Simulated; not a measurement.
# Sr2IrO4: response properties, part 2 of 2

This session takes Sr2IrO4 and sets out to relax to small forces and stress and read the electric field gradients at the nuclei.

DFT PBE, scalar-relativistic, plane waves, PAW. Earlier steps stand in the parts before.

### 3 Field gradients

Contents of input.yaml:

```yaml
crystal:
  lattice:
    - [-2.7557806805, 2.7557806805, 13.0775219921]
    - [2.7557806805, -2.7557806805, 13.0775219921]
    - [2.7557806805, 2.7557806805, -13.0775219921]
  atoms:
    - { symbol: Sr, position: [0.1751568036, 0.1751568036, 0.0] }
    - { symbol: Sr, position: [0.9251568036, 0.4251568036, 0.5] }
    - { symbol: Sr, position: [0.0748431964, 0.5748431964, 0.5] }
    - { symbol: Sr, position: [0.3248431964, 0.3248431964, 0.0] }
    - { symbol: Sr, position: [0.5748431964, 0.0748431964, 0.5] }
    - { symbol: Sr, position: [0.8248431964, 0.8248431964, 0.0] }
    - { symbol: Sr, position: [0.6751568036, 0.6751568036, 0.0] }
    - { symbol: Sr, position: [0.4251568036, 0.9251568036, 0.5] }
    - { symbol: Ir, position: [0.5, 0.5, 0.0] }
    - { symbol: Ir, position: [0.25, 0.75, 0.5] }
    - { symbol: Ir, position: [0.75, 0.25, 0.5] }
    - { symbol: Ir, position: [0.0, 0.0, 0.0] }
    - { symbol: O, position: [0.0797097082, 0.0797097082, 0.0] }
    - { symbol: O, position: [0.8297097082, 0.3297097082, 0.5] }
    - { symbol: O, position: [0.1702902918, 0.6702902918, 0.5] }
    - { symbol: O, position: [0.4202902918, 0.4202902918, 0.0] }
    - { symbol: O, position: [0.6702902918, 0.1702902918, 0.5] }
    - { symbol: O, position: [0.9202902918, 0.9202902918, 0.0] }
    - { symbol: O, position: [0.5797097082, 0.5797097082, 0.0] }
    - { symbol: O, position: [0.3297097082, 0.8297097082, 0.5] }
    - { symbol: O, position: [0.4409446743, 0.4409446743, 0.3818893487] }
    - { symbol: O, position: [0.1909446743, 0.3090553257, 0.5] }
    - { symbol: O, position: [0.0590553257, 0.0590553257, 0.6181106513] }
    - { symbol: O, position: [0.8090553257, 0.6909446743, 0.5] }
    - { symbol: O, position: [0.3090553257, 0.8090553257, 0.1181106513] }
    - { symbol: O, position: [0.5590553257, 0.9409446743, 0.0] }
    - { symbol: O, position: [0.6909446743, 0.1909446743, 0.8818893487] }
    - { symbol: O, position: [0.9409446743, 0.5590553257, 0.0] }
basis:
  ecutwfc: 420
kpoints:
  mp_grid: { grid: [10, 10, 10] }
hamiltonian:
  xc: pbe
scf:
  occupations: { method: fermi_dirac, width: 0.15 }
output:
  forces: true
  stress: true
  eigenvalues: true
  efg: {}
checkpoint:
  read: start.run
  write: ck
  compress: false
  write_wavefunctions: false
  write_every: 100000
```

On the command line:

```bash
$ dft run input.yaml --threads 8 --pin off --max-ram 22528MiB --backend cpu --events-out ev --progress --plain --runs-dir out
```

Standard output:

```text
Warning: RAYON_NUM_THREADS=8 ignored (pool sized by the plan → 8); use --threads N
basis.fft_grid_basis auto: the FFT boxes are laid along the combinations [[1, 0, 1], [0, 1, 1], [0, 0, 1]] of the cell's own vectors, 5.512, 5.512 and 13.646 Å long. The dense box has 40×40×96 points. Along the cell's own vectors, as sized, it would have 96×96×96, 5.76 times as many. Of the 16 symmetry operations that the crystal satisfies within crystal.symmetry.tolerance (time reversal apart; of a slab, those that keep its plane) the dense box along the cell's own vectors carries 16, and the one as laid loses 12 of those. basis.fft_grid_basis: typed keeps the cell's own vectors: state it where this run's energies or levels are differenced outside the engine with another run's, or held beside a run that keeps those vectors.
band count auto-derived: 153 (N_el = 244.0; filled up to band 122; 150 by the electrons, moments and atoms)
Sr, Ir: output.efg is read without spin–orbit coupling, which moves field gradients at and beside such atoms by some per cent and up to a factor of two; PAW files take it under magnetization.noncollinear and magnetization.spin_orbit
Engine: dft, x86_64-unknown-linux-gnu
Pseudopotentials: kind: paw
Pseudopotential: Sr, paw, valence charge 10, recommended cutoff 420 eV (normal), Sr.paw
Pseudopotential: Ir, paw, valence charge 17, recommended cutoff 420 eV (normal), Ir.paw
Pseudopotential: O, paw, valence charge 6, recommended cutoff 420 eV (normal), O.paw
Functional definition: PBE
  parameter kappa = 0.804
  parameter beta = 0.06672455060314922
  exchange = pbe_x(kappa = kappa, mu = beta*pi^2/3)
  correlation = pbe_c(beta = beta)
Crystal: 28 atoms, lattice volume = 397.260 Å³
Basis set: ecut = 420 eV, 7739 PW (Γ), FFT grids on a1+a3, a2+a3, a3, exchange–correlation on 80×80×192 points (8 copies of the dense FFT grid, shifted against one another)
Bands: 153, of which v1, the nominal top of the filled ones, is band 122 counted from 1 (121 counted from 0)
Symmetry: 16 space group operations
Space group: I41/acd (ITA 142), of the structure as read, at distance tolerance 7.4e-5 Å
k-points: 102 of 1000
Non-local potential: Sr, projectors of the file, l = 0: 3, l = 1: 2, l = 2: 2
Non-local potential: Ir, projectors of the file, l = 0: 3, l = 1: 2, l = 2: 2, l = 3: 1
Non-local potential: O, projectors of the file, l = 0: 2, l = 1: 2, l = 2: 1
PAW form: soft (Blöchl's): semilocal exchange-correlation on the pseudo side does not see the compensation charge
PAW one-centre angular grid: Sr, 110 points (default); XC on 64 Gauss nodes
PAW one-centre angular grid: Ir, 590 points (default); XC on 64 Gauss nodes
PAW one-centre angular grid: O, 110 points (default); XC on 64 Gauss nodes
Initial density: read from a saved state, or passed on in memory by an earlier SCF of this step, an earlier step, the calling program or the single point that the run made first
Stability of the state it starts from, as read at its close in the unpolarized treatment: not read negative (Ritz values of 1 − χ₀K, real part plus size of imaginary part, from 1.5 to 2.0, by its mixing steps under the symmetry group of the SCF that read it)
Initial wavefunctions: pseudopotential atomic-orbital guess
Functional: x = pbe(κ = 0.804, μ = 0.2195149727645171), c = pbe(β = 0.06672455060314922)
iter 1 solved again at ethr=1.05e-6 eV; its pass at ethr=3.10e-3 eV (dr2=2.56e-3 eV) is discarded
SCF iter   1: F=—  HF=-85189.892111 eV  |F-HF|=—  |Δ(HF+E_count)|=         —  Δρ=1.42e-6  dr2=7.90e-9  ethr=1.05e-6  ⟨swp⟩=3.5  Hψ=114630  notcnv=0
eigensolver tolerance schedule: the retry pair's looser diagonalisation over-reported the residual by 324565.45 of it (diagonalisation noise at an unbounded share of the residual, at the tolerance the schedule requests for it); recorded, not acted on — ethr = c·dr2/N_el stays at c = 1.0e-1
preconditioner: auto → LDOS  [metal: Δε(μ)=0.006 eV  Ē_g=13.497 eV  σ=0.150 eV  W_gap=0.01  n_scr=106 (ndim 8)  ℏωp=26.1 eV  f_vac=0.020  D(μ)=12.44/eV (n_scr^D=80)  β→1.0]
SCF iter   2: F=—  HF=-85189.892085 eV  |F-HF|=—  |Δ(HF+E_count)|=   2.65e-5  Δρ=1.66e-6  dr2=1.16e-8  ethr=3.24e-12  ⟨swp⟩=14.5  Hψ=100843  notcnv=0
SCF iter   3: F=-85189.892085 eV  HF=-85189.892085 eV  |F-HF|=1.14e-9  |Δ(HF+E_count)|=   2.98e-9  Δρ=7.93e-7  dr2=2.02e-9  ethr=3.24e-12  ⟨swp⟩=2.0  Hψ=44295  notcnv=0
SCF 1 converged in 3 iterations: F = -85189.892085 eV  dr2 = 2.02e-9
SCF converged after 3 iterations
Free energy (F): -85189.892085 eV
Harris-Foulkes:  -85189.892085 eV  (|F-HF|=1.14e-9)
Internal energy: -85188.990076 eV  (E = F + TS)
E sigma→0 (E₀):  -85189.441080 eV
Entropy (-TS):   -0.902009 eV (-32.215 meV/atom)
Fermi energy:    11.296326 eV
--- Per-component energies (eV) ---
  E_band       = -1514.155489
  E_kinetic    = 7258.769681
  E_local      = -19939.050622  (includes V_loc(G=0)·N_el)
  E_nonlocal   = 2677.069152
  E_hartree    = 7158.153677
  E_xc         = -3644.470853
  E_vxc        = -4010.474303  (∫ρ·V_xc dr)
  E_paw        = -60975.076429  (= ΣΔE_a)
  E_vpaw       = -1816.814391  (= ΣTr[D̂ρ^β])
  E_aug_tail   = 0.039455  (compensation charges beyond the density's cutoff)
  E_ewald      = -17724.424136
  E_smearing   = -0.902009  (= −TS)
  E_closure    = 0.000000  (closes the sum)
  Σ components = -85189.892085   (vs F -85189.892085, Δ=0.00e0)
--- Forces (eV/Å), atoms counted from 1 ---
  atom   1  Sr    -0.00000000    -0.00000000    -0.00001447
  atom   2  Sr    -0.00000000     0.00000000    -0.00001447
  atom   3  Sr     0.00000000    -0.00000000     0.00001447
  atom   4  Sr     0.00000000     0.00000000     0.00001447
  atom   5  Sr    -0.00000000    -0.00000000     0.00001447
  atom   6  Sr     0.00000000    -0.00000000     0.00001447
  atom   7  Sr     0.00000000    -0.00000000    -0.00001447
  atom   8  Sr     0.00000000     0.00000000    -0.00001447
  atom   9  Ir     0.00000000     0.00000000     0.00000000
  atom  10  Ir    -0.00000000     0.00000000     0.00000000
  atom  11  Ir     0.00000000     0.00000000     0.00000000
  atom  12  Ir    -0.00000000     0.00000000     0.00000000
  atom  13  O      0.00000000    -0.00000000     0.00044289
  atom  14  O      0.00000000     0.00000000     0.00044289
  atom  15  O      0.00000000     0.00000000    -0.00044289
  atom  16  O      0.00000000     0.00000000    -0.00044289
  atom  17  O      0.00000000     0.00000000    -0.00044289
  atom  18  O     -0.00000000     0.00000000    -0.00044289
  atom  19  O      0.00000000     0.00000000     0.00044289
  atom  20  O     -0.00000000     0.00000000     0.00044289
  atom  21  O     -0.00007064    -0.00007064    -0.00000000
  atom  22  O      0.00007064    -0.00007064     0.00000000
  atom  23  O      0.00007064     0.00007064     0.00000000
  atom  24  O     -0.00007064     0.00007064    -0.00000000
  atom  25  O      0.00007064     0.00007064    -0.00000000
  atom  26  O     -0.00007064     0.00007064     0.00000000
  atom  27  O     -0.00007064    -0.00007064     0.00000000
  atom  28  O      0.00007064    -0.00007064    -0.00000000
  max |Σ_I F_I| component: 1.88e-18 eV/Å
--- Stress (GPa, compression-positive) ---
        0.000576      -0.000000       0.000000
       -0.000000       0.000576       0.000000
        0.000000       0.000000       0.002496
  P = ⅓ Tr σ = 0.0012 GPa (0.012 kbar)
--- PAW observables at the nuclei: V_zz in 10²¹ V/m², potentials from the cell's mean, atoms counted from 1 ---
  atom   1  Sr V_zz =    -6.381942   η = 0.9299   by run symmetry: allowed
            electrostatic potential = -5513.445157 V   contact ρ = none
  atom   2  Sr V_zz =    -6.381942   η = 0.9299   by run symmetry: allowed
            electrostatic potential = -5513.445157 V   contact ρ = none
  atom   3  Sr V_zz =    -6.381942   η = 0.9299   by run symmetry: allowed
            electrostatic potential = -5513.445157 V   contact ρ = none
  atom   4  Sr V_zz =    -6.381942   η = 0.9299   by run symmetry: allowed
            electrostatic potential = -5513.445157 V   contact ρ = none
  atom   5  Sr V_zz =    -6.381942   η = 0.9299   by run symmetry: allowed
            electrostatic potential = -5513.445157 V   contact ρ = none
  atom   6  Sr V_zz =    -6.381942   η = 0.9299   by run symmetry: allowed
            electrostatic potential = -5513.445157 V   contact ρ = none
  atom   7  Sr V_zz =    -6.381942   η = 0.9299   by run symmetry: allowed
            electrostatic potential = -5513.445157 V   contact ρ = none
  atom   8  Sr V_zz =    -6.381942   η = 0.9299   by run symmetry: allowed
            electrostatic potential = -5513.445157 V   contact ρ = none
  atom   9  Ir V_zz =    +7.515427   η = 0.0000   by run symmetry: allowed
            electrostatic potential = -15779.173452 V   contact ρ = none
  atom  10  Ir V_zz =    +7.515427   η = 0.0000   by run symmetry: allowed
            electrostatic potential = -15779.173452 V   contact ρ = none
  atom  11  Ir V_zz =    +7.515427   η = 0.0000   by run symmetry: allowed
            electrostatic potential = -15779.173452 V   contact ρ = none
  atom  12  Ir V_zz =    +7.515427   η = 0.0000   by run symmetry: allowed
            electrostatic potential = -15779.173452 V   contact ρ = none
  atom  13  O  V_zz =    +8.393565   η = 0.0145   by run symmetry: allowed
            electrostatic potential = -627.417735 V   contact ρ = none
  atom  14  O  V_zz =    +8.393565   η = 0.0145   by run symmetry: allowed
            electrostatic potential = -627.417735 V   contact ρ = none
  atom  15  O  V_zz =    +8.393565   η = 0.0145   by run symmetry: allowed
            electrostatic potential = -627.417735 V   contact ρ = none
  atom  16  O  V_zz =    +8.393565   η = 0.0145   by run symmetry: allowed
            electrostatic potential = -627.417735 V   contact ρ = none
  atom  17  O  V_zz =    +8.393565   η = 0.0145   by run symmetry: allowed
            electrostatic potential = -627.417735 V   contact ρ = none
  atom  18  O  V_zz =    +8.393565   η = 0.0145   by run symmetry: allowed
            electrostatic potential = -627.417735 V   contact ρ = none
  atom  19  O  V_zz =    +8.393565   η = 0.0145   by run symmetry: allowed
            electrostatic potential = -627.417735 V   contact ρ = none
  atom  20  O  V_zz =    +8.393565   η = 0.0145   by run symmetry: allowed
            electrostatic potential = -627.417735 V   contact ρ = none
  atom  21  O  V_zz =   +12.086070   η = 0.1032   by run symmetry: allowed
            electrostatic potential = -626.621804 V   contact ρ = none
  atom  22  O  V_zz =   +12.086070   η = 0.1032   by run symmetry: allowed
            electrostatic potential = -626.621804 V   contact ρ = none
  atom  23  O  V_zz =   +12.086070   η = 0.1032   by run symmetry: allowed
            electrostatic potential = -626.621804 V   contact ρ = none
  atom  24  O  V_zz =   +12.086070   η = 0.1032   by run symmetry: allowed
            electrostatic potential = -626.621804 V   contact ρ = none
  atom  25  O  V_zz =   +12.086070   η = 0.1032   by run symmetry: allowed
            electrostatic potential = -626.621804 V   contact ρ = none
  atom  26  O  V_zz =   +12.086070   η = 0.1032   by run symmetry: allowed
            electrostatic potential = -626.621804 V   contact ρ = none
  atom  27  O  V_zz =   +12.086070   η = 0.1032   by run symmetry: allowed
            electrostatic potential = -626.621804 V   contact ρ = none
  atom  28  O  V_zz =   +12.086070   η = 0.1032   by run symmetry: allowed
            electrostatic potential = -626.621804 V   contact ρ = none
--- Band table (eV; the first three rows and the last of 102) ---
  k-point 0: bands = ["-81.8171", "-81.8171", "-81.8170", "-81.8170", "-38.6999", "-38.6999", "-38.6999", "-38.6999", "-38.6889", "-38.6889", "-38.6889", "-38.6889", "-38.6685", "-38.6685", "-38.6672", "-38.6672", "-22.7864", "-22.7704", "-22.7335", "-22.7189", "-22.7189", "-22.7173", "-22.7059", "-22.7059", "-8.6136", "-8.5773", "-7.7989", "-7.7988", "-7.3497", "-7.3497", "-7.3481", "-7.3481", "-6.5294", "-6.4569", "-6.4569", "-6.2957", "-6.2701", "-6.1817", "-6.1495", "-6.1495", "-5.0859", "-5.0859", "-5.0828", "-5.0828", "-4.8816", "-4.8816", "-4.8253", "-4.8253", "-4.8180", "-4.8180", "-4.6882", "-4.6882", "-4.6777", "-4.5656", "-4.5656", "-4.5554", "-4.5554", "-4.4967", "-4.4967", "-4.4378", "-4.4112", "-4.4112", "-4.2941", "-4.1904", "3.1488", "3.1490", "3.2141", "3.2141", "4.4167", "4.4172", "5.5385", "5.5385", "5.5403", "5.5403", "5.8559", "5.9346", "5.9541", "5.9542", "6.1978", "6.1978", "6.2153", "6.2153", "6.6564", "7.0904", "7.3427", "7.3427", "7.3739", "7.3739", "7.8094", "7.8318", "8.1482", "8.1482", "8.1567", "8.2723", "8.2986", "8.2986", "8.3438", "8.3438", "8.3557", "8.6463", "8.6471", "8.6665", "8.6665", "8.7216", "8.7216", "9.0110", "9.0110", "9.0193", "9.1023", "9.1023", "9.1118", "9.1118", "9.1478", "9.1478", "10.2527", "10.2527", "10.5553", "10.5553", "10.5791", "10.5798", "11.5825", "11.5825", "11.6053", "11.6053", "12.7373", "12.7392", "13.0488", "13.1696", "13.9872", "14.0585", "14.3649", "14.4923", "14.5950", "14.7518", "15.4214", "15.4214", "15.4283", "15.4283", "15.6078", "15.9092", "16.2000", "16.7245", "16.7861", "16.7862", "16.9804", "16.9861", "17.0006", "17.3167", "17.3167", "17.4668", "17.4668", "17.5345", "17.5404"]
  k-point 1: bands = ["-81.8171", "-81.8171", "-81.8170", "-81.8170", "-38.6999", "-38.6999", "-38.6988", "-38.6988", "-38.6900", "-38.6900", "-38.6889", "-38.6889", "-38.6684", "-38.6684", "-38.6672", "-38.6672", "-22.7829", "-22.7672", "-22.7326", "-22.7207", "-22.7207", "-22.7168", "-22.7077", "-22.7077", "-8.5706", "-8.5292", "-7.7836", "-7.7835", "-7.4419", "-7.4405", "-7.3695", "-7.3629", "-6.5546", "-6.4698", "-6.4696", "-6.3357", "-6.3096", "-6.2376", "-6.2136", "-6.2136", "-5.0514", "-5.0485", "-5.0087", "-5.0041", "-4.8622", "-4.8615", "-4.8167", "-4.8075", "-4.7983", "-4.7971", "-4.7806", "-4.6862", "-4.5927", "-4.5645", "-4.5629", "-4.5439", "-4.5093", "-4.4989", "-4.4763", "-4.4198", "-4.3580", "-4.3577", "-4.2810", "-4.1886", "3.1697", "3.1700", "3.4438", "3.4438", "4.5055", "4.5059", "5.5044", "5.5080", "5.6076", "5.6097", "5.7618", "5.7994", "5.8959", "5.9502", "5.9505", "5.9636", "6.1941", "6.2125", "6.4215", "6.6491", "7.2113", "7.3085", "7.3298", "7.3393", "7.8361", "7.8710", "8.0651", "8.0958", "8.0974", "8.1056", "8.1428", "8.1431", "8.2888", "8.3452", "8.3868", "8.5344", "8.5431", "8.6488", "8.6607", "8.8470", "8.8989", "8.9727", "9.0365", "9.0366", "9.0542", "9.0742", "9.0857", "9.1091", "9.3863", "9.3916", "10.2505", "10.2600", "10.5207", "10.5345", "10.8330", "10.8381", "11.4443", "11.4672", "11.5569", "11.5810", "12.7415", "12.7522", "13.1600", "13.3475", "14.1686", "14.3307", "14.3929", "14.4433", "14.6615", "14.9255", "15.4811", "15.4877", "15.5029", "15.5190", "15.7639", "16.1029", "16.3344", "16.7400", "16.7465", "16.8745", "16.9140", "16.9349", "17.1058", "17.2279", "17.3573", "17.4842", "17.5089", "17.6334", "17.6346"]
  k-point 2: bands = ["-81.8171", "-81.8171", "-81.8170", "-81.8170", "-38.7001", "-38.7001", "-38.6959", "-38.6959", "-38.6929", "-38.6929", "-38.6888", "-38.6887", "-38.6683", "-38.6682", "-38.6674", "-38.6674", "-22.7736", "-22.7586", "-22.7307", "-22.7253", "-22.7253", "-22.7156", "-22.7123", "-22.7123", "-8.4587", "-8.4021", "-7.7418", "-7.7383", "-7.6582", "-7.6573", "-7.4325", "-7.4022", "-6.6038", "-6.5196", "-6.5192", "-6.4363", "-6.4015", "-6.3703", "-6.3491", "-6.3491", "-4.9614", "-4.9586", "-4.8562", "-4.8348", "-4.8250", "-4.8176", "-4.8086", "-4.7927", "-4.7811", "-4.7608", "-4.7484", "-4.6819", "-4.6155", "-4.5788", "-4.5219", "-4.4717", "-4.4230", "-4.4090", "-4.3941", "-4.3620", "-4.2690", "-4.2538", "-4.2284", "-4.1781", "3.1456", "3.1463", "4.1597", "4.1602", "4.7506", "4.7527", "4.9369", "4.9570", "5.4090", "5.4155", "5.8112", "5.8144", "5.8362", "5.8932", "5.9148", "5.9269", "6.0019", "6.0836", "6.1802", "6.2000", "7.1089", "7.2193", "7.2479", "7.2614", "7.3006", "7.3302", "7.7468", "7.7803", "7.9469", "7.9489", "8.1744", "8.1887", "8.2001", "8.4465", "8.5155", "8.5288", "8.5295", "8.5464", "8.6560", "8.7641", "8.8142", "8.8655", "8.8797", "8.9141", "8.9372", "9.0115", "9.0495", "9.1227", "10.1103", "10.1147", "10.2508", "10.4095", "10.4845", "10.5504", "10.9769", "10.9859", "11.1050", "11.1266", "11.4959", "11.5202", "12.7870", "12.8262", "13.5663", "13.9106", "14.2630", "14.2718", "14.6552", "15.0038", "15.0413", "15.3600", "15.6228", "15.6312", "15.7228", "15.7567", "16.0810", "16.0910", "16.1958", "16.6211", "16.7263", "17.0609", "17.2012", "17.2332", "17.2929", "17.4053", "17.4793", "17.6146", "17.6654", "17.8900", "17.9180"]
  k-point 101: bands = ["-81.8171", "-81.8171", "-81.8170", "-81.8170", "-38.6999", "-38.6999", "-38.6999", "-38.6999", "-38.6889", "-38.6889", "-38.6889", "-38.6889", "-38.6685", "-38.6685", "-38.6672", "-38.6672", "-22.7796", "-22.7796", "-22.7242", "-22.7242", "-22.7189", "-22.7189", "-22.7059", "-22.7059", "-8.5952", "-8.5952", "-7.8004", "-7.8004", "-7.3550", "-7.3550", "-7.3427", "-7.3427", "-6.4878", "-6.4878", "-6.4199", "-6.4199", "-6.1932", "-6.1932", "-6.1350", "-6.1350", "-5.1521", "-5.1521", "-4.9487", "-4.9487", "-4.9397", "-4.9397", "-4.8550", "-4.8550", "-4.7659", "-4.7659", "-4.7336", "-4.7336", "-4.6363", "-4.6363", "-4.5648", "-4.5648", "-4.4870", "-4.4870", "-4.4843", "-4.4843", "-4.4708", "-4.4708", "-4.1790", "-4.1790", "3.1487", "3.1487", "3.2142", "3.2142", "4.3917", "4.3917", "5.5139", "5.5139", "5.5657", "5.5657", "5.8701", "5.8701", "6.0218", "6.0218", "6.2045", "6.2045", "6.2076", "6.2076", "6.8982", "6.8982", "7.3584", "7.3584", "7.3595", "7.3595", "7.7056", "7.7056", "8.1464", "8.1464", "8.2218", "8.2218", "8.2629", "8.2629", "8.4160", "8.4160", "8.6467", "8.6467", "8.6748", "8.6748", "8.7235", "8.7235", "8.7420", "8.7420", "8.9354", "8.9354", "9.0340", "9.0340", "9.0525", "9.0525", "9.2803", "9.2803", "10.3930", "10.3930", "10.4388", "10.4388", "10.5713", "10.5713", "11.5784", "11.5784", "11.6196", "11.6196", "12.7223", "12.7223", "13.1615", "13.1615", "14.1834", "14.1834", "14.3186", "14.3186", "14.5431", "14.5431", "15.0118", "15.0118", "15.9282", "15.9282", "15.9595", "15.9595", "16.3030", "16.3030", "16.7822", "16.7822", "16.9895", "16.9895", "17.2772", "17.2772", "17.4484", "17.4484", "17.4578", "17.4578", "17.5413"]
```

Wall time 25 s (8 threads of Intel Xeon 6975P-C (Granite Rapids), shared host); peak memory 5 GiB.

Field gradients at the distinct sites:

| atom | V_zz (10²¹ V/m²) | η |
| --- | --- | --- |
| Sr1 | -6.38 | 0.93 |
| Ir9 | 7.52 | 0.00 |
| O13 | 8.39 | 0.01 |
| O21 | 12.09 | 0.10 |

### 4 Outcome

This closing draws on all 2 parts.

| quantity | value |
| --- | --- |
| largest V_zz, in size | 12.09 ×10²¹ V/m² at O |

O21 feels the strongest gradient, 12.09 ×10²¹ V/m². η reaches 0.93, at a site without such an axis as would force it to zero. Spin-orbit coupling is left out, which matters for gradients at heavy nuclei. A semilocal functional can close a small gap, so the metal found here is not certain. The runs treat Ir without spin-orbit coupling. Spin polarisation is off in the runs that give these values; a magnetic solution could lie lower. Sr2IrO4 is measured to have a gap, so the metal found with PBE is a failure of that level. In a metal such response values depend on mesh and smearing, which were not converged here. A measured lattice constant a of Sr2IrO4 is 5.4846 Å (13 K; quoted in “Decoupling of magnetism and electric transport in single-crystal (Sr1-xAx)2IrO4 (A = Ca or Ba)”, 2017, arxiv:1712.05518); the calculated 5.512 Å misses it by +0.5 %. 3 values of this kind are on record (5.484 to 5.498 Å); this one was drawn at random among those near their median. That is the cell relaxed with PBE. A measured lattice constant c of Sr2IrO4 is 25.779 Å (298 K; powder; “Temperature evolution of magnetic and transport behavior in 5d Mott insulator Sr2IrO4: Significance of magneto-structural coupling”, 2014, arxiv:1411.1946); the calculated 26.155 Å misses it by +1.5 %. 4 values of this kind are on record (25.74 to 25.8 Å); this one was drawn at random among those near their median, those with a stated uncertainty first. The calculation is for a static lattice.
